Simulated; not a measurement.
# CoC2S2N2: a trial structure relaxed, part 2 of 4

Where does CoC2S2N2 go from the start given, structure reported for this formula (C2/m, No. 12)?

DFT PBE, scalar-relativistic, plane waves, PAW. The steps go on from the part before.

### Step 3. A loose first relaxation

The input, input.yaml:

```yaml
crystal:
  lattice:
    - [5.29795, -1.86252, 0.0]
    - [5.29795, 1.86252, 0.0]
    - [-1.68529, 0.0, 5.93119]
  atoms:
    - { symbol: Co, position: [0.0, 0.0, 0.0], spin: 2.54 }
    - { symbol: C, position: [0.76443, 0.76443, 0.21862] }
    - { symbol: C, position: [0.23557, 0.23557, 0.78138] }
    - { symbol: S, position: [0.61852, 0.61852, 0.26806] }
    - { symbol: S, position: [0.38148, 0.38148, 0.73194] }
    - { symbol: "N", position: [0.86195, 0.86195, 0.17294] }
    - { symbol: "N", position: [0.13805, 0.13805, 0.82706] }
basis:
  ecutwfc: 420
kpoints:
  mp_grid: { grid: [6, 6, 4] }
hamiltonian:
  xc: pbe
scf:
  occupations: { method: gaussian, width: 0.1 }
  lower_state_search: "off"
output:
  forces: true
  stress: true
  eigenvalues: true
  populations: true
magnetization:
  spin_polarized: true
relax:
  adjacent_minimum: "off"
  f_tol: 0.04
  max_steps: 70
  cell: { stress_tol: 0.4 }
```

On the command line:

```console
dft run input.yaml --threads 1 --pin off --max-ram 2560MiB --backend cpu --events-out ev --progress --plain --runs-dir out
```

Output:

```text
Warning: RAYON_NUM_THREADS=1 ignored (pool sized by the plan → 1); use --threads N
Engine: dft, x86_64-unknown-linux-gnu
Pseudopotentials: kind: paw
Pseudopotential: Co, paw, valence charge 17, recommended cutoff 420 eV (normal), Co.paw
Pseudopotential: C, paw, valence charge 4, recommended cutoff 420 eV (normal), C.paw
Pseudopotential: S, paw, valence charge 6, recommended cutoff 420 eV (normal), S.paw
Pseudopotential: N, paw, valence charge 5, recommended cutoff 420 eV (normal), N.paw
Functional definition: PBE
  parameter kappa = 0.804
  parameter beta = 0.06672455060314922
  exchange = pbe_x(kappa = kappa, mu = beta*pi^2/3)
  correlation = pbe_c(beta = beta)
Crystal: 7 atoms, lattice volume = 117.052 Å³
Basis set: ecut = 420 eV, 2277 PW (Γ), exchange–correlation on 80×80×90 points (8 copies of the dense FFT grid, shifted against one another)
Bands: 32, of which v1, the nominal top of the filled ones, is band 24 counted from 1 (23 counted from 0)
Symmetry: 4 space group operations
Space group: C2/m (ITA 12), of the structure as read, at distance tolerance 4.9e-5 Å
Magnetic group: BNS 12.58 (UNI 65), of the structure as read, at distance tolerance 4.9e-5 Å
k-points: 47 of 144
Non-local potential: Co, projectors of the file, l = 0: 3, l = 1: 2, l = 2: 3, l = 3: 1
Non-local potential: C, projectors of the file, l = 0: 2, l = 1: 2, l = 2: 1
Non-local potential: S, projectors of the file, l = 0: 2, l = 1: 2, l = 2: 2
Non-local potential: N, projectors of the file, l = 0: 2, l = 1: 2, l = 2: 1
PAW form: soft (Blöchl's): semilocal exchange-correlation on the pseudo side does not see the compensation charge
PAW one-centre angular grid: Co, 590 points (default); XC on 64 Gauss nodes
PAW one-centre angular grid: C, 110 points (default); XC on 64 Gauss nodes
PAW one-centre angular grid: S, 110 points (default); XC on 64 Gauss nodes
PAW one-centre angular grid: N, 110 points (default); XC on 64 Gauss nodes
Initial density: superposition of atomic densities (chi_scale 0.1, normalization cell, long waves kept (reshape's long-wave potential 0.20 eV rms))
Starting moments: Σ|m| = 2.54 μB on 1 of 7 sites
Initial wavefunctions: pseudopotential atomic-orbital guess
Functional: x = pbe(κ = 0.804, μ = 0.2195149727645171), c = pbe(β = 0.06672455060314922)
SCF iter   1: F=—  HF=-8210.955377 eV  |F-HF|=—  |Δ(HF+E_count)|=         —  Δρ=2.53e-1 (↑6.87e-2 ↓2.53e-1)  dr2=1.13e2  dr2_m=1.04e1  M=0.284 μB ∫|m|=0.324 μB  β_m=0.30  ethr=3.10e-3  ⟨swp⟩=6.5  Hψ=14342  notcnv=0
preconditioner: auto → Kerker (q_TF=auto, 2.343 Å⁻¹)  [metal: Δε(μ)=0.026 eV  Ē_g=11.845 eV  σ=0.100 eV  W_gap=0.14  n_scr=24 (ndim 8)  ℏωp=21.4 eV  f_vac=0.046  D(μ)=2.78/eV (n_scr^D=16)]
spin=Collinear: Kerker preconditioning applied to the charge; magnetization (m = ρ↑ − ρ↓) channel mixes plain (no charge-response kernel on spin).
SCF iter   2: F=—  HF=-8201.836247 eV  |F-HF|=—  |Δ(HF+E_count)|=    9.12e0  Δρ=1.04e-1 (↑7.52e-2 ↓1.04e-1)  dr2=1.99e1  dr2_m=4.01e-1  M=2.999 μB ∫|m|=3.115 μB  β_m=0.30  ethr=3.10e-3  ⟨swp⟩=4.0  Hψ=8172  notcnv=0  defer=123
SCF iter   3: F=—  HF=-8198.826458 eV  |F-HF|=—  |Δ(HF+E_count)|=    3.01e0  Δρ=3.24e-2 (↑3.24e-2 ↓3.04e-2)  dr2=3.02e0  dr2_m=3.03e-1  M=2.445 μB ∫|m|=2.488 μB  β_m=0.30  ethr=3.10e-3  ⟨swp⟩=2.8  Hψ=6875  notcnv=0  defer=160
Mixer restart at iter 3: flushing history
spin-set hold released at iteration 3 (the charge has settled, or the pull on large starting moments outlasts its swing): the magnetisation degrees of freedom join the quasi-Newton model from the next iteration; the mixer history was flushed
SCF iter   4: F=—  HF=-8198.441103 eV  |F-HF|=—  |Δ(HF+E_count)|=   3.85e-1  Δρ=2.53e-2 (↑2.40e-2 ↓2.53e-2)  dr2=2.03e0  dr2_m=2.58e-1  M=2.317 μB ∫|m|=2.378 μB  β_m=0.65  ethr=3.10e-3  ⟨swp⟩=2.0  Hψ=4311  notcnv=0  defer=157
SCF iter   5: F=—  HF=-8198.532675 eV  |F-HF|=—  |Δ(HF+E_count)|=   9.16e-2  Δρ=6.55e-2 (↑1.36e-2 ↓6.55e-2)  dr2=4.83e0  dr2_m=8.49e-1  M=2.839 μB ∫|m|=2.924 μB  β_m=0.45  ethr=3.10e-3  ⟨swp⟩=3.1  Hψ=6006  notcnv=0  defer=157  recentre
SCF iter   6: F=—  HF=-8198.032107 eV  |F-HF|=—  |Δ(HF+E_count)|=   5.01e-1  Δρ=2.04e-2 (↑6.13e-3 ↓2.04e-2)  dr2=3.39e-1  dr2_m=1.51e-1  M=2.573 μB ∫|m|=2.659 μB  β_m=0.72  ethr=3.10e-3  ⟨swp⟩=2.1  Hψ=4916  notcnv=0  defer=150
SCF iter   7: F=—  HF=-8198.069735 eV  |F-HF|=—  |Δ(HF+E_count)|=   3.76e-2  Δρ=1.80e-2 (↑3.89e-3 ↓1.80e-2)  dr2=2.88e-1  dr2_m=8.27e-2  M=2.802 μB ∫|m|=2.889 μB  β_m=0.86  ethr=7.21e-4  ⟨swp⟩=2.4  Hψ=5186  notcnv=0  defer=149
SCF iter   8: F=—  HF=-8198.077342 eV  |F-HF|=—  |Δ(HF+E_count)|=   7.61e-3  Δρ=5.35e-3 (↑4.10e-3 ↓5.35e-3)  dr2=9.08e-2  dr2_m=5.09e-3  M=2.876 μB ∫|m|=2.972 μB  β_m=0.80  ethr=6.12e-4  ⟨swp⟩=2.5  Hψ=5615  notcnv=0  defer=149
SCF iter   9: F=—  HF=-8198.069542 eV  |F-HF|=—  |Δ(HF+E_count)|=   7.80e-3  Δρ=3.30e-3 (↑2.39e-3 ↓3.30e-3)  dr2=6.27e-3  dr2_m=6.46e-3  M=2.928 μB ∫|m|=3.024 μB  β_m=0.90  ethr=1.93e-4  ⟨swp⟩=1.4  Hψ=4368  notcnv=0  defer=149
SCF iter  10: F=—  HF=-8198.080002 eV  |F-HF|=—  |Δ(HF+E_count)|=   1.05e-2  Δρ=3.93e-3 (↑7.36e-4 ↓3.93e-3)  dr2=1.51e-2  dr2_m=4.29e-3  M=2.992 μB ∫|m|=3.090 μB  β_m=0.90  ethr=1.33e-5  ⟨swp⟩=2.0  Hψ=5205  notcnv=0  defer=149
SCF iter  11: F=—  HF=-8198.080883 eV  |F-HF|=—  |Δ(HF+E_count)|=   8.81e-4  Δρ=1.65e-3 (↑1.96e-4 ↓1.65e-3)  dr2=1.02e-3  dr2_m=6.96e-4  M=2.994 μB ∫|m|=3.089 μB  β_m=0.95  ethr=1.33e-5  ⟨swp⟩=2.1  Hψ=4384  notcnv=0  defer=149
SCF iter  12: F=—  HF=-8198.081736 eV  |F-HF|=—  |Δ(HF+E_count)|=   8.53e-4  Δρ=8.73e-4 (↑8.73e-4 ↓8.11e-4)  dr2=1.30e-3  dr2_m=2.92e-4  M=2.990 μB ∫|m|=3.080 μB  β_m=0.97  ethr=2.18e-6  ⟨swp⟩=2.0  Hψ=5167  notcnv=0  defer=151
SCF iter  13: F=—  HF=-8198.081899 eV  |F-HF|=—  |Δ(HF+E_count)|=   1.63e-4  Δρ=6.28e-4 (↑2.64e-4 ↓6.28e-4)  dr2=1.82e-4  dr2_m=1.52e-4  M=2.996 μB ∫|m|=3.086 μB  β_m=0.95  ethr=2.18e-6  ⟨swp⟩=2.0  Hψ=5177  notcnv=0  defer=151
SCF iter  14: F=—  HF=-8198.081973 eV  |F-HF|=—  |Δ(HF+E_count)|=   7.42e-5  Δρ=2.34e-4 (↑3.96e-5 ↓2.34e-4)  dr2=3.32e-5  dr2_m=1.33e-5  M=2.995 μB ∫|m|=3.085 μB  β_m=0.93  ethr=3.87e-7  ⟨swp⟩=2.0  Hψ=5074  notcnv=0  defer=150
SCF iter  15: F=—  HF=-8198.081981 eV  |F-HF|=—  |Δ(HF+E_count)|=   8.37e-6  Δρ=1.55e-4 (↑3.03e-5 ↓1.55e-4)  dr2=2.61e-5  dr2_m=4.85e-6  M=2.995 μB ∫|m|=3.085 μB  β_m=0.97  ethr=7.06e-8  ⟨swp⟩=2.0  Hψ=5246  notcnv=0  defer=152
SCF iter  16: F=—  HF=-8198.081981 eV  |F-HF|=—  |Δ(HF+E_count)|=   4.87e-7  Δρ=4.05e-5 (↑4.05e-5 ↓3.44e-5)  dr2=5.38e-6  dr2_m=7.71e-8  M=2.995 μB ∫|m|=3.084 μB  β_m=0.85  ethr=5.55e-8  ⟨swp⟩=2.1  Hψ=4964  notcnv=0  defer=152
SCF iter  17: F=—  HF=-8198.081980 eV  |F-HF|=—  |Δ(HF+E_count)|=   6.19e-7  Δρ=2.14e-5 (↑7.79e-6 ↓2.14e-5)  dr2=4.11e-7  dr2_m=1.60e-7  M=2.995 μB ∫|m|=3.084 μB  β_m=0.89  ethr=1.14e-8  ⟨swp⟩=2.4  Hψ=4058  notcnv=0  defer=152
SCF iter  18: F=—  HF=-8198.081980 eV  |F-HF|=—  |Δ(HF+E_count)|=   1.89e-7  Δρ=1.19e-5 (↑3.31e-6 ↓1.19e-5)  dr2=2.40e-7  dr2_m=2.72e-8  M=2.995 μB ∫|m|=3.084 μB  β_m=0.94  ethr=8.74e-10  ⟨swp⟩=2.2  Hψ=4946  notcnv=0  defer=152
iter 19 did not close the SCF: its close was put off until two iterations running show no level that it waits for move by more than its bar (scf_convergence_deferred on its scf_iter line)
SCF iter  19: F=-8198.081980 eV  HF=-8198.081981 eV  |F-HF|=1.48e-8  |Δ(HF+E_count)|=   2.99e-9  Δρ=2.71e-6 (↑2.48e-6 ↓2.71e-6)  dr2=3.45e-8  dr2_m=2.84e-10  M=2.995 μB ∫|m|=3.084 μB  β_m=0.88  ethr=2.13e-10  ⟨swp⟩=10.0  Hψ=14025  notcnv=0
iter 20 did not close the SCF: its close was put off until two iterations running show no level that it waits for move by more than its bar (scf_convergence_deferred on its scf_iter line)
SCF iter  20: F=-8198.081980 eV  HF=-8198.081981 eV  |F-HF|=1.75e-9  |Δ(HF+E_count)|=  5.24e-10  Δρ=1.22e-6 (↑6.88e-7 ↓1.22e-6)  dr2=5.93e-9  dr2_m=2.24e-10  M=2.995 μB ∫|m|=3.084 μB  β_m=0.94  ethr=7.33e-11  ⟨swp⟩=2.0  Hψ=9787  notcnv=0
SCF iter  21: F=-8198.081981 eV  HF=-8198.081981 eV  |F-HF|=1.10e-9  |Δ(HF+E_count)|=   1.15e-9  Δρ=6.78e-7 (↑5.10e-7 ↓6.78e-7)  dr2=1.72e-9  dr2_m=3.16e-11  M=2.995 μB ∫|m|=3.084 μB  ethr=1.26e-11  ⟨swp⟩=1.4  Hψ=7762  notcnv=0
SCF 1 converged in 21 iterations: F = -8198.081981 eV  dr2 = 1.72e-9
relax step   1: F+E_penalty+E_count = -8198.08198050 eV  Δ(F+E_penalty+E_count) = +0.000e0 eV  max|allowed force component| = 3.779e0 eV/Å  Δτ_max = 0.0000 Å  P = +2.936 GPa  Ω = 117.052 Å³  (21 SCF iters, dr2 threshold 1.00e-7 eV, accepted)
[... from here on, the SCF cycles and remarks between the steps are left out ...]
relax step   2: F+E_penalty+E_count = -8198.21424971 eV  Δ(F+E_penalty+E_count) = -1.323e-1 eV  max|allowed force component| = 4.777e-1 eV/Å  Δτ_max = 0.1900 Å  P = -0.363 GPa  Ω = 126.358 Å³  energy of the carried Pulay correction = -1.568e-2 eV  (13 SCF iters, dr2 threshold 7.00e-7 eV, accepted)
relax step   3: F+E_penalty+E_count = -8198.25478838 eV  Δ(F+E_penalty+E_count) = -4.054e-2 eV  max|allowed force component| = 2.693e-1 eV/Å  Δτ_max = 0.0619 Å  P = -0.925 GPa  Ω = 123.291 Å³  energy of the carried Pulay correction = -1.065e-2 eV  (19 SCF iters, dr2 threshold 7.00e-7 eV, accepted)
relax step   4: F+E_penalty+E_count = -8198.55376530 eV  Δ(F+E_penalty+E_count) = -2.990e-1 eV  max|allowed force component| = 5.294e-1 eV/Å  Δτ_max = 0.0864 Å  P = -2.054 GPa  Ω = 117.698 Å³  energy of the carried Pulay correction = -1.128e-3 eV  (15 SCF iters, dr2 threshold 7.00e-7 eV, accepted)
relax step   5: F+E_penalty+E_count = -8197.54401790 eV  Δ(F+E_penalty+E_count) = +1.010e0 eV  max|allowed force component| = 4.401e0 eV/Å  Δτ_max = 0.1693 Å  P = +10.922 GPa  Ω = 109.415 Å³  energy of the carried Pulay correction = +1.383e-2 eV  (9 SCF iters, dr2 threshold 7.00e-7 eV, rejected (line search))
relax step   6: F+E_penalty+E_count = -8198.62409346 eV  Δ(F+E_penalty+E_count) = -7.033e-2 eV  max|allowed force component| = 3.192e-1 eV/Å  Δτ_max = 0.0587 Å  P = -1.392 GPa  Ω = 118.496 Å³  energy of the carried Pulay correction = -2.514e-3 eV  (15 SCF iters, accepted)
relax step   7: F+E_penalty+E_count = -8198.65796580 eV  Δ(F+E_penalty+E_count) = -3.387e-2 eV  max|allowed force component| = 2.001e-1 eV/Å  Δτ_max = 0.0654 Å  P = +0.035 GPa  Ω = 117.804 Å³  energy of the carried Pulay correction = -1.313e-3 eV  (11 SCF iters, dr2 threshold 7.00e-7 eV, accepted)
relax step   8: F+E_penalty+E_count = -8198.66120907 eV  Δ(F+E_penalty+E_count) = -3.243e-3 eV  max|allowed force component| = 1.108e-1 eV/Å  Δτ_max = 0.0095 Å  P = -0.021 GPa  Ω = 117.313 Å³  energy of the carried Pulay correction = -4.567e-4 eV  (8 SCF iters, dr2 threshold 7.00e-7 eV, accepted)
relax step   9: F+E_penalty+E_count = -8198.65881301 eV  Δ(F+E_penalty+E_count) = +2.396e-3 eV  max|allowed force component| = 6.107e-1 eV/Å  Δτ_max = 0.0117 Å  P = +0.116 GPa  Ω = 117.406 Å³  energy of the carried Pulay correction = -6.187e-4 eV  (8 SCF iters, dr2 threshold 7.00e-7 eV, rejected (line search))
relax step  10: F+E_penalty+E_count = -8198.66288464 eV  Δ(F+E_penalty+E_count) = -1.676e-3 eV  max|allowed force component| = 7.200e-2 eV/Å  Δτ_max = 0.0051 Å  P = -0.003 GPa  Ω = 117.175 Å³  energy of the carried Pulay correction = -2.142e-4 eV  (11 SCF iters, accepted)
relax step  11: F+E_penalty+E_count = -8198.66411447 eV  Δ(F+E_penalty+E_count) = -1.230e-3 eV  max|allowed force component| = 5.156e-2 eV/Å  Δτ_max = 0.0070 Å  P = +0.014 GPa  Ω = 116.870 Å³  energy of the carried Pulay correction = +3.198e-4 eV  (8 SCF iters, dr2 threshold 3.24e-7 eV, accepted)
relax step  12: F+E_penalty+E_count = -8198.66394578 eV  Δ(F+E_penalty+E_count) = +1.687e-4 eV  max|allowed force component| = 7.292e-3 eV/Å  Δτ_max = 0.0091 Å  P = -0.025 GPa  Ω = 117.040 Å³  energy of the carried Pulay correction = +2.259e-5 eV  (8 SCF iters, dr2 threshold 1.66e-7 eV, accepted)
relax step  13: F+E_penalty+E_count = -8198.67037543 eV  Δ(F+E_penalty+E_count) = -6.430e-3 eV  max|allowed force component| = 7.882e-3 eV/Å  Δτ_max = 0.0000 Å  P = +0.040 GPa  Ω = 117.040 Å³  stress off target by 2.66e-1 GPa  SCF on the basis re-selected at this cell (its energy is not comparable with the rows above)  (9 SCF iters)
basis re-selected at this cell: Δ(F+E_penalty+E_count) = -6.430e-3 eV, ΔP = +0.065 GPa vs the last step (what re-selecting the basis moved, of the pressure what is left beyond the Pulay correction that the steps carried, after the strain that the cell walked since its last selection, with what the two solves' SCF thresholds leave and, on support functions, any second-order correction that the steps lacked; it is no measure of the basis error at this ecutwfc). This SCF's stress stands 2.66e-1 GPa from its target on what of the cell is left free (relax.cell.stress_tol is 4.00e-1 GPa) and its largest allowed force component is 7.88e-3 eV/Å (relax.f_tol is 4.00e-2 eV/Å): within both
SCF converged after 9 iterations
Magnetization: 1.0000 μB (24.0000 up, 23.0000 down)
Absolute magnetization: 1.1148 μB (∫|ρ↑−ρ↓|, with the PAW one-centre terms)
Spin contamination: 0.0154 ħ² per cell (⟨S²⟩ above its minimum at these occupations)
Per-site moments (μB) at R_I (Å): [(0.7551469189447587, 0.7600493259465756), (-0.005229047592602443, 0.48488699560896986), (-0.005229047592602413, 0.48488699560897014), (0.023797003870882988, 0.682119384830585), (0.023797003870882998, 0.6821193848305853), (0.014158184196625059, 0.48488699560896986), (0.014158184196625128, 0.48488699560897014)]
Free energy (F): -8198.670375 eV
Harris-Foulkes:  -8198.670375 eV  (|F-HF|=1.39e-9)
Internal energy: -8198.667026 eV  (E = F + TS)
E sigma→0 (E₀):  -8198.668701 eV
Entropy (-TS):   -0.003349 eV (-0.478 meV/atom)
Fermi energy:    4.741180 eV
--- Per-component energies (eV) ---
  E_band       = -598.374952
  E_kinetic    = 1097.521069
  E_local      = -7042.988033  (includes V_loc(G=0)·N_el)
  E_nonlocal   = 664.334776
  E_hartree    = 2937.072078
  E_xc         = -561.461151
  E_vxc        = -640.732554  (∫ρ·V_xc dr)
  E_paw        = -3169.874349  (= ΣΔE_a)
  E_vpaw       = -550.654723  (= ΣTr[D̂ρ^β])
  E_aug_tail   = 0.000296  (compensation charges beyond the density's cutoff)
  E_ewald      = -2123.271712
  E_smearing   = -0.003349  (= −TS)
  E_closure    = -0.000000  (closes the sum)
  Σ components = -8198.670375   (vs F -8198.670375, Δ=0.00e0)
--- Forces (eV/Å), atoms counted from 1 ---
  atom   1  Co     0.00000000     0.00000000     0.00000000
  atom   2  C      0.00728889    -0.00000000    -0.00505821
  atom   3  C     -0.00728889     0.00000000     0.00505821
  atom   4  S      0.00091492    -0.00000000    -0.00431999
  atom   5  S     -0.00091492     0.00000000     0.00431999
  atom   6  N     -0.00034298     0.00000000     0.00788192
  atom   7  N      0.00034298    -0.00000000    -0.00788192
  max |Σ_I F_I| component: 5.42e-20 eV/Å
--- Stress (GPa, compression-positive) ---
       -0.118929      -0.000000       0.007998
       -0.000000      -0.026217      -0.000000
        0.007992      -0.000000       0.265917
  P = ⅓ Tr σ = 0.0403 GPa (0.403 kbar)
--- Band table (eV; the first three rows and the last of 94) ---
  k-point 0 ↑: bands = ["-90.9447", "-54.5163", "-54.1159", "-54.0627", "-14.6637", "-14.0916", "-10.5365", "-10.5115", "-5.1011", "-4.0454", "-2.5679", "-1.7928", "-1.0994", "-1.0922", "0.0186", "0.1019", "0.9244", "1.2018", "1.8215", "2.2269", "2.9766", "2.9825", "3.2721", "4.6920", "5.3413", "7.6372", "7.6724", "8.3277", "8.9280", "9.0955", "9.6072", "10.4737"]
[... 3 lines left out ...]
--- Relaxed structure (12 steps of the walk, 10 accepted, 1 SCFs on fresh bases) ---
  F+E_penalty+E_count = -8198.67037543 eV   max|allowed force component| = 7.882e-3 eV/Å   (the final SCF, on the basis selected at the relaxed cell)
  cell:  # Å, volume = 117.0396 Å³
    - [5.139380349339702, -1.830597192521517, -0.060461674397206566]
    - [5.139380349339702, 1.830597192521517, -0.06046167439720658]
    - [-1.7025370166775213, -2.301581639328521e-17, 6.2401561400105665]
  atoms:
    - { symbol: Co, position: [-2.260306767435144e-19, -2.2603067674351446e-19, -8.513105132847931e-19] }
    - { symbol: C, position: [0.7667627776385058, 0.7667627776385058, 0.1926840314562581] }
    - { symbol: C, position: [0.23323722236149413, 0.23323722236149408, 0.8073159685437414] }
    - { symbol: S, position: [0.6153819599978823, 0.6153819599978823, 0.2354607275802317] }
    - { symbol: S, position: [0.3846180400021178, 0.3846180400021178, 0.7645392724197682] }
    - { symbol: N, position: [0.8699272558762827, 0.8699272558762827, 0.14729461117512416] }
    - { symbol: N, position: [0.1300727441237174, 0.1300727441237174, 0.8527053888248758] }
--- Löwdin populations: 7 sites ---
  site symbol       q [e]    m [muB]
     0     Co     16.2740     0.8016
     1      C      3.9624    -0.0135
     2      C      3.9624    -0.0135
     3      S      5.9295     0.0725
     4      S      5.9295     0.0725
     5      N      5.2543     0.0394
     6      N      5.2543     0.0394
  spilling = 0.009224 (of n_electrons = 47.000000)
```

Run time: 3.8 min. Hardware: 1 thread of Intel Xeon Platinum 8488C (Sapphire Rapids), shared host; peak memory 0.67 GiB.

Step by step:

```csv
step,energy from step 1 (eV/cell),largest force component (eV/Å),pressure (GPa),volume (Å³)
1,0.0000,3.7794,2.94,117.05
2,-0.1323,0.4777,-0.36,126.36
3,-0.1728,0.2693,-0.93,123.29
4,-0.4718,0.5294,-2.05,117.70
5,0.5380,4.4013,10.92,109.41
6,-0.5421,0.3192,-1.39,118.50
7,-0.5760,0.2001,0.03,117.80
8,-0.5792,0.1108,-0.02,117.31
9,-0.5768,0.6107,0.12,117.41
10,-0.5809,0.0720,0.00,117.17
11,-0.5821,0.0516,0.01,116.87
12,-0.5820,0.0073,-0.03,117.04
13,-0.5884,0.0079,0.04,117.04
```

Step 1 is the start. Step 13 repeats the geometry before it on a plane-wave basis chosen anew for that cell, so its energy need not be comparable with the rows above. Steps 5, 9 were tried and not accepted.

Lengths and angles in the start's conventional setting:

|  | before | after | change |
| --- | --- | --- | --- |
| a (Å) | 10.596 | 10.279 | -3.0 % |
| b (Å) | 3.725 | 3.661 | -1.7 % |
| c (Å) | 6.166 | 6.468 | +4.9 % |
| β (°) | 105.86 | 105.93 | +0.1 % |
| volume (Å³/atom) | 16.72 | 16.72 | 0.0 % |
| shortest distance (Å) | 1.143 | 1.175 | +2.9 % |
| space group (0.01 Å) | C2/m | C2/m | same |

The run keeps the 4 symmetry operations of the start, so it could not have lowered the symmetry.

By site:

```csv
atom,moment in the atom's sphere (μB),Löwdin electrons
Co1,0.76,16.27
C2,-0.01,3.96
C3,-0.01,3.96
S4,0.02,5.93
S5,0.02,5.93
N6,0.01,5.25
N7,0.01,5.25
```

The Löwdin counts miss 0.43 of the 47 electrons, which the atomic orbitals do not span, so they are no charges.

[end of part 2 of 4]
